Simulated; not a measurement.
# ZnAu: single points about a listed cell

A set of self-consistent runs on ZnAu under further strains and shifts, swapped elements, distortions that keep the symmetry, other functionals, to map its energy surface near the listed cell.

Computed with an electronic-structure code (DFT PBE, scalar-relativistic, plane waves, PAW, unless a step's input says otherwise).

3 further runs of the same task are left out: 2 that didn't finish, 1 set aside as unsound or not needed.

### 1 The system as given

It takes space group Pm-3m (No. 221, cubic). The conventional cell has a = 3.147 Å, b = 3.147 Å, c = 3.147 Å, α = 90.00°, β = 90.00°, γ = 90.00°. Zn (site symmetry m-3m) has 8 Au at 2.73 Å as nearest neighbours. Around Au (site symmetry m-3m) lie 8 Zn at 2.73 Å.

Structure file:

```cif
data_structure
_symmetry_space_group_name_H-M 'P 1'
_symmetry_Int_Tables_number 1
_cell_length_a 3.1470
_cell_length_b 3.1470
_cell_length_c 3.1470
_cell_angle_alpha 90.000
_cell_angle_beta 90.000
_cell_angle_gamma 90.000
_cell_volume 31.17
loop_
_atom_site_label
_atom_site_type_symbol
_atom_site_fract_x
_atom_site_fract_y
_atom_site_fract_z
_atom_site_occupancy
Zn1 Zn 0.50000 0.50000 0.50000 1
Au1 Au 0.00000 0.00000 0.00000 1
```

The structure comes from the Crystallography Open Database.

### 2 A change within the space group

The change: strain xx, yy, zz, yz, xz, xy = +3.7, +3.7, +3.7, +0.0, +0.0, +0.0 %.

The input, input.yaml:

```yaml
crystal:
  lattice:
    - [3.26340753, 0.0, 0.0]
    - [0.0, 3.26340753, 0.0]
    - [0.0, 0.0, 3.26340753]
  atoms:
    - { symbol: Zn, position: [0.5, 0.5, 0.5] }
    - { symbol: Au, position: [0.0, 0.0, 0.0] }
basis:
  ecutwfc: 420
kpoints:
  mp_grid: { grid: [14, 14, 14] }
hamiltonian:
  xc: pbe
scf:
  occupations: { method: gaussian, width: 0.1 }
output:
  forces: true
  stress: true
  eigenvalues: true
```

Started as:

```
dft run input.yaml --threads 1 --pin off --max-ram 1331MiB --backend cpu --events-out ev --progress --plain --runs-dir out
```

The program printed (excerpt; [...] marks lines left out):

```text
Warning: RAYON_NUM_THREADS=1 ignored (pool sized by the plan → 1); use --threads N
[...]
Pseudopotentials: kind: paw
Pseudopotential: Zn, paw, valence charge 12, recommended cutoff 420 eV (normal), Zn.paw
Pseudopotential: Au, paw, valence charge 19, recommended cutoff 420 eV (normal), Au.paw
Functional definition: PBE
[...]
Crystal: 2 atoms, lattice volume = 34.755 Å³
Basis set: ecut = 420 eV, 691 PW (Γ), exchange–correlation on 48×48×48 points (8 copies of the dense FFT grid, shifted against one another)
Bands: 20, of which v1, the nominal top of the filled ones, is band 16 counted from 1 (15 counted from 0)
Symmetry: 48 space group operations
Space group: Pm-3m (ITA 221), of the structure as read, at distance tolerance 3.3e-5 Å
k-points: 120 of 2744
[...]
SCF iter   1: F=—  HF=-16468.724559 eV  |F-HF|=—  |Δ(HF+E_count)|=         —  Δρ=1.40e-3  dr2=6.98e-4  ethr=1.77e-3  ⟨swp⟩=5.2  Hψ=10058  notcnv=0
[...]
SCF iter   6: F=-16468.725518 eV  HF=-16468.725518 eV  |F-HF|=4.25e-9  |Δ(HF+E_count)|=   7.26e-9  Δρ=3.55e-6  dr2=6.50e-9  ethr=2.42e-10  ⟨swp⟩=3.8  Hψ=9436  notcnv=0
[...]
SCF converged after 6 iterations
Free energy (F): -16468.725518 eV
[...]
E sigma→0 (E₀):  -16468.723883 eV
Entropy (-TS):   -0.003271 eV (-1.635 meV/atom)
Fermi energy:    14.743662 eV
[...]
--- Forces (eV/Å), atoms counted from 1 ---
  atom   1  Zn     0.00000000    -0.00000000    -0.00000000
  atom   2  Au    -0.00000000     0.00000000    -0.00000000
[...]
--- Stress (GPa, compression-positive) ---
       -6.803241       0.000000      -0.000000
        0.000000      -6.803241       0.000000
        0.000000       0.000000      -6.803241
  P = ⅓ Tr σ = -6.8032 GPa (-68.032 kbar)
--- Band table (eV; the first three rows and the last of 120) ---
  k-point 0: bands = ["-91.0573", "-42.4764", "-42.4764", "-42.4764", "5.1197", "7.1064", "7.1064", "7.5808", "7.5808", "7.5808", "9.7562", "9.7562", "11.2236", "11.2236", "11.2236", "19.5976", "19.5976", "19.5976", "22.3208", "26.1182"]
[...]
```

Wall time 4.6 s (1 thread of an Arm CPU, shared host); peak memory 0.35 GiB.

### 3 The same system, input altered

Edit input.yaml of step 2 so:

```diff
@@ -16,5 +16,6 @@
   occupations: { method: gaussian, width: 0.1 }
+  max_iter: 5
 output:
   forces: true
+  eigenvalues: true
   stress: true
-  eigenvalues: true
```

Started as:

```
dft run input.yaml --threads 1 --pin off --max-ram 1331MiB --backend cpu --events-out ev --progress --plain --runs-dir out
```

The program printed (excerpt; [...] marks lines left out):

```text
Warning: RAYON_NUM_THREADS=1 ignored (pool sized by the plan → 1); use --threads N
[...]
[... 4 set-up lines as earlier in the session ...]
[...]
Crystal: 2 atoms, lattice volume = 34.755 Å³
Basis set: ecut = 420 eV, 691 PW (Γ), exchange–correlation on 48×48×48 points (8 copies of the dense FFT grid, shifted against one another)
Bands: 20, of which v1, the nominal top of the filled ones, is band 16 counted from 1 (15 counted from 0)
[... 2 set-up lines as earlier in the session ...]
k-points: 120 of 2744
[...]
SCF iter   1: F=—  HF=-16468.724559 eV  |F-HF|=—  |Δ(HF+E_count)|=         —  Δρ=1.40e-3  dr2=6.98e-4  ethr=1.77e-3  ⟨swp⟩=5.2  Hψ=10058  notcnv=0
[...]
SCF iter   5: F=-16468.725518 eV  HF=-16468.725518 eV  |F-HF|=3.78e-8  |Δ(HF+E_count)|=   2.14e-6  Δρ=1.18e-5  dr2=7.10e-8  ethr=3.23e-10  ⟨swp⟩=4.0  Hψ=10506  notcnv=0
[...]
SCF converged after 5 iterations
Free energy (F): -16468.725518 eV
[...]
E sigma→0 (E₀):  -16468.723883 eV
Entropy (-TS):   -0.003271 eV (-1.635 meV/atom)
Fermi energy:    14.743713 eV
[...]
--- Forces (eV/Å), atoms counted from 1 ---
  atom   1  Zn     0.00000000    -0.00000000     0.00000000
  atom   2  Au    -0.00000000     0.00000000     0.00000000
[...]
--- Stress (GPa, compression-positive) ---
       -6.803525       0.000000       0.000000
        0.000000      -6.803525       0.000000
       -0.000000       0.000000      -6.803525
  P = ⅓ Tr σ = -6.8035 GPa (-68.035 kbar)
--- Band table (eV; the first three rows and the last of 120) ---
  k-point 0: bands = ["-91.0570", "-42.4761", "-42.4761", "-42.4761", "5.1197", "7.1063", "7.1063", "7.5806", "7.5806", "7.5806", "9.7564", "9.7564", "11.2238", "11.2238", "11.2238", "19.5976", "19.5976", "19.5976", "22.3207", "26.1182"]
[...]
```

Wall time 5.6 s (1 thread of an Arm CPU, shared host); peak memory 0.34 GiB.

### 4 Checking the result

This run ends as converged. Convergence says nothing about whether the input makes sense.

The suspect setting: scf.max_iter is 5. The risk: too low a cap on iterations. Here it did no harm, as the sound run's energy shows (within 1 meV an atom).

The way back: delete scf.max_iter (the default then holds).

| run | ending | energy change | pressure (GPa) | gap (eV) | force (eV/Å) | cycles | time |
| --- | --- | --- | --- | --- | --- | --- | --- |
| step 2 | converged | 0 | -6.8 | 0.00 | 0.00 | 6 | 4.6 s |
| altered | converged | 0.0 meV/atom | -6.8 | 0.00 | 0.00 | 5 | 5.6 s |

Cost: 5 SCF cycles against 6.

### 5 A change within the space group

The change: strain xx, yy, zz, yz, xz, xy = -3.3, -3.3, -3.3, +0.0, +0.0, +0.0 %.

Edit input.yaml of step 2 so:

```diff
@@ -2,5 +2,5 @@
   lattice:
-    - [3.26340753, 0.0, 0.0]
-    - [0.0, 3.26340753, 0.0]
-    - [0.0, 0.0, 3.26340753]
+    - [3.04434486, 0.0, 0.0]
+    - [0.0, 3.04434486, 0.0]
+    - [0.0, 0.0, 3.04434486]
   atoms:
@@ -20 +20,2 @@
   eigenvalues: true
+  populations: true
```

Started as:

```
dft run input.yaml --threads 1 --pin off --max-ram 1331MiB --backend cpu --events-out ev --progress --plain --runs-dir out
```

The program printed (excerpt; [...] marks lines left out):

```text
Warning: RAYON_NUM_THREADS=1 ignored (pool sized by the plan → 1); use --threads N
[...]
[... 4 set-up lines as earlier in the session ...]
[...]
Crystal: 2 atoms, lattice volume = 28.215 Å³
Basis set: ecut = 420 eV, 515 PW (Γ), exchange–correlation on 48×48×48 points (8 copies of the dense FFT grid, shifted against one another)
Bands: 20, of which v1, the nominal top of the filled ones, is band 16 counted from 1 (15 counted from 0)
[... 1 set-up line as earlier in the session ...]
Space group: Pm-3m (ITA 221), of the structure as read, at distance tolerance 3.0e-5 Å
k-points: 120 of 2744
[...]
SCF iter   1: F=—  HF=-16468.520682 eV  |F-HF|=—  |Δ(HF+E_count)|=         —  Δρ=2.07e-3  dr2=1.17e-3  ethr=1.77e-3  ⟨swp⟩=5.0  Hψ=9989  notcnv=0
[...]
SCF converged after 6 iterations
Free energy (F): -16468.521649 eV
[...]
E sigma→0 (E₀):  -16468.519956 eV
Entropy (-TS):   -0.003385 eV (-1.693 meV/atom)
Fermi energy:    19.454155 eV
[...]
--- Forces (eV/Å), atoms counted from 1 ---
  atom   1  Zn     0.00000000     0.00000000     0.00000000
  atom   2  Au    -0.00000000     0.00000000    -0.00000000
[...]
--- Stress (GPa, compression-positive) ---
       23.217736      -0.000000       0.000000
        0.000000      23.217736       0.000000
        0.000000       0.000000      23.217736
  P = ⅓ Tr σ = 23.2177 GPa (232.177 kbar)
--- Band table (eV; the first three rows and the last of 120) ---
  k-point 0: bands = ["-87.1112", "-38.5357", "-38.5357", "-38.5357", "7.7988", "10.7073", "10.7073", "11.6770", "11.6770", "11.6770", "13.5910", "13.5910", "15.4924", "15.4924", "15.4924", "24.5261", "24.5261", "24.5261", "29.5888", "32.2043"]
[...]
--- Löwdin populations: 2 sites ---
  site symbol       q [e]
     0     Zn     11.1467
     1     Au     19.1483
  spilling = 0.022742 (of n_electrons = 31.000000)
```

Wall time 5.1 s (1 thread of an Arm CPU, shared host); peak memory 0.33 GiB.

Per atom:

| atom | Löwdin electrons |
| --- | --- |
| Zn1 | 11.15 |
| Au2 | 19.15 |

The Löwdin counts miss 0.71 of the 31 electrons, which the atomic orbitals do not span, so they are no charges.

### 6 Functional and cell changed: PBEsol

The change: strain xx, yy, zz, yz, xz, xy = -2.5, -2.5, -2.5, +0.0, +0.0, +0.0 %.

The input, input.yaml:

```yaml
crystal:
  lattice:
    - [3.06970968, 0.0, 0.0]
    - [0.0, 3.06970968, 0.0]
    - [0.0, 0.0, 3.06970968]
  atoms:
    - { symbol: Zn, position: [0.5, 0.5, 0.5] }
    - { symbol: Au, position: [0.0, 0.0, 0.0] }
basis:
  ecutwfc: 420
kpoints:
  mp_grid: { grid: [14, 14, 14] }
hamiltonian:
  xc: pbesol
scf:
  occupations: { method: gaussian, width: 0.1 }
output:
  forces: true
  stress: true
  eigenvalues: true
```

Started as:

```
dft run input.yaml --threads 1 --pin off --max-ram 1331MiB --backend cpu --events-out ev --progress --plain --runs-dir out
```

The program printed (excerpt; [...] marks lines left out):

```text
Warning: RAYON_NUM_THREADS=1 ignored (pool sized by the plan → 1); use --threads N
[...]
[... 3 set-up lines as earlier in the session ...]
Functional definition: PBEsol
[...]
Crystal: 2 atoms, lattice volume = 28.926 Å³
Basis set: ecut = 420 eV, 587 PW (Γ), exchange–correlation on 48×48×48 points (8 copies of the dense FFT grid, shifted against one another)
Bands: 20, of which v1, the nominal top of the filled ones, is band 16 counted from 1 (15 counted from 0)
[... 1 set-up line as earlier in the session ...]
Space group: Pm-3m (ITA 221), of the structure as read, at distance tolerance 3.1e-5 Å
k-points: 120 of 2744
[...]
SCF iter   1: F=—  HF=-16288.404445 eV  |F-HF|=—  |Δ(HF+E_count)|=         —  Δρ=5.21e-3  dr2=4.41e-3  ethr=1.77e-3  ⟨swp⟩=5.0  Hψ=10012  notcnv=0
[...]
SCF iter   6: F=-16288.404026 eV  HF=-16288.404026 eV  |F-HF|=4.13e-9  |Δ(HF+E_count)|=   1.07e-6  Δρ=1.26e-5  dr2=1.13e-8  ethr=3.23e-10  ⟨swp⟩=6.3  Hψ=10767  notcnv=0
[...]
SCF converged after 6 iterations
Free energy (F): -16288.404026 eV
[...]
E sigma→0 (E₀):  -16288.402225 eV
Entropy (-TS):   -0.003601 eV (-1.800 meV/atom)
Fermi energy:    18.619328 eV
[...]
--- Forces (eV/Å), atoms counted from 1 ---
  atom   1  Zn     0.00000000    -0.00000000     0.00000000
  atom   2  Au     0.00000000    -0.00000000     0.00000000
[...]
--- Stress (GPa, compression-positive) ---
        9.407973      -0.000000      -0.000000
       -0.000000       9.407973       0.000000
        0.000000       0.000000       9.407973
  P = ⅓ Tr σ = 9.4080 GPa (94.080 kbar)
--- Band table (eV; the first three rows and the last of 120) ---
  k-point 0: bands = ["-87.8592", "-39.2323", "-39.2323", "-39.2323", "7.2113", "10.0868", "10.0868", "10.9900", "10.9900", "10.9900", "12.9111", "12.9111", "14.7608", "14.7608", "14.7608", "23.6459", "23.6459", "23.6459", "28.4100", "31.2115"]
[...]
```

Wall time 4.3 s (1 thread of an Arm CPU, shared host); peak memory 0.34 GiB.

[end of part 1 of 2]

Hardware for the timed runs behind this: one thread of Arm Neoverse V1 (where recorded). Some machines were shared with other jobs. The program was a development build.
